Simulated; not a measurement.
# NbP (I4_1md): from the listed cell to zero pressure

Aim: the volume at which the pressure of NbP (I4_1md) vanishes.

Computed with an electronic-structure code (DFT PBE, scalar-relativistic, plane waves, PAW, unless a step's input says otherwise).

### Step 1. The starting structure

Symmetry: I4_1md, No. 109, tetragonal system. The conventional cell has a = 3.350 Å, b = 3.350 Å, c = 11.480 Å, α = 90.00°, β = 90.00°, γ = 90.00°. Nb (site symmetry 2mm) has 6 P at 2.55 Å as nearest neighbours. P (site symmetry 2mm) has 6 Nb at 2.55 Å as nearest neighbours.

As a file:

```xyz
4
Lattice="-1.6749 1.6749 5.7401 1.6749 -1.6749 5.7401 1.6749 1.6749 -5.7401" Properties=species:S:1:pos:R:3 pbc="T T T"
Nb    0.0000    0.0000    8.6088
Nb    1.6749    0.0000    5.7387
P     0.0000    0.0000    3.8200
P     1.6749    0.0000    0.9500
```

### Step 2. First run, at the start cell

Input file input.yaml:

```yaml
crystal:
  lattice:
    - [-1.6749232544, 1.6749232544, 5.7401081759]
    - [1.6749232544, -1.6749232544, 5.7401081759]
    - [1.6749232544, 1.6749232544, -5.7401081759]
  atoms:
    - { symbol: Nb, position: [0.7498808, 0.7498808, 0.0] }
    - { symbol: Nb, position: [0.4998808, 0.9998808, 0.5] }
    - { symbol: P, position: [0.33274777, 0.33274777, 0.0] }
    - { symbol: P, position: [0.08274778, 0.58274778, 0.5] }
basis:
  ecutwfc: 420
  ecutrho_ratio: 4
kpoints:
  mp_grid: { grid: [16, 16, 16] }
hamiltonian:
  xc: pbe
scf:
  occupations: { method: gaussian, width: 0.05 }
output:
  forces: true
  stress: true
  eigenvalues: true
relax:
  f_tol: 0.01
  max_steps: 60
  cell: { stress_tol: 0.04 }
```

Launch:

```sh
$ dft run input.yaml --threads 1 --pin off --max-ram 2560MiB --backend cpu --events-out ev --progress --plain --runs-dir out
```

**Question.** What will these runs give? Wanted: volume; pressure; conventional cell; gap on the mesh.

As calculated:

| quantity | value |
| --- | --- |
| volume | 16.004 Å³/atom |
| pressure | -0.01 GPa |
| conventional cell | a = 3.347 Å, b = 3.347 Å, c = 11.430 Å, α = 90.00°, β = 90.00°, γ = 90.00° |
| gap on the mesh | none (metal) |

**Reading.** The volume went from 16.10 to 16.00 Å³/atom (-0.6 %), where 0.01 GPa is left. Measured lattice constant a of NbP: 3.33544 Å (“Conductance spectra of (Nb, Pb, In)/NbP -- superconductor/Weyl semimetal junctions”, 2019, arxiv:1908.07359). This calculation gives 3.347 Å (+0.3 %). 2 values of this kind are on record (3.335 to 3.33544 Å); this one was drawn at random among those near their median, those with a stated uncertainty first. The calculation has no thermal expansion or zero-point motion.

**Sources of the measured values.**

“Conductance spectra of (Nb, Pb, In)/NbP -- superconductor/Weyl semimetal junctions”, 2019, arxiv:1908.07359 reports, for a bulk crystal of NbP: lattice constant a 3.33544 ± 0.00006 Å.

Run time: the PBE cell relaxation behind this (4 atoms in its input) took 3.8 min on one thread of Arm Neoverse V1, with a peak memory of 0.74 GiB. The host was shared, and the program was a development build.
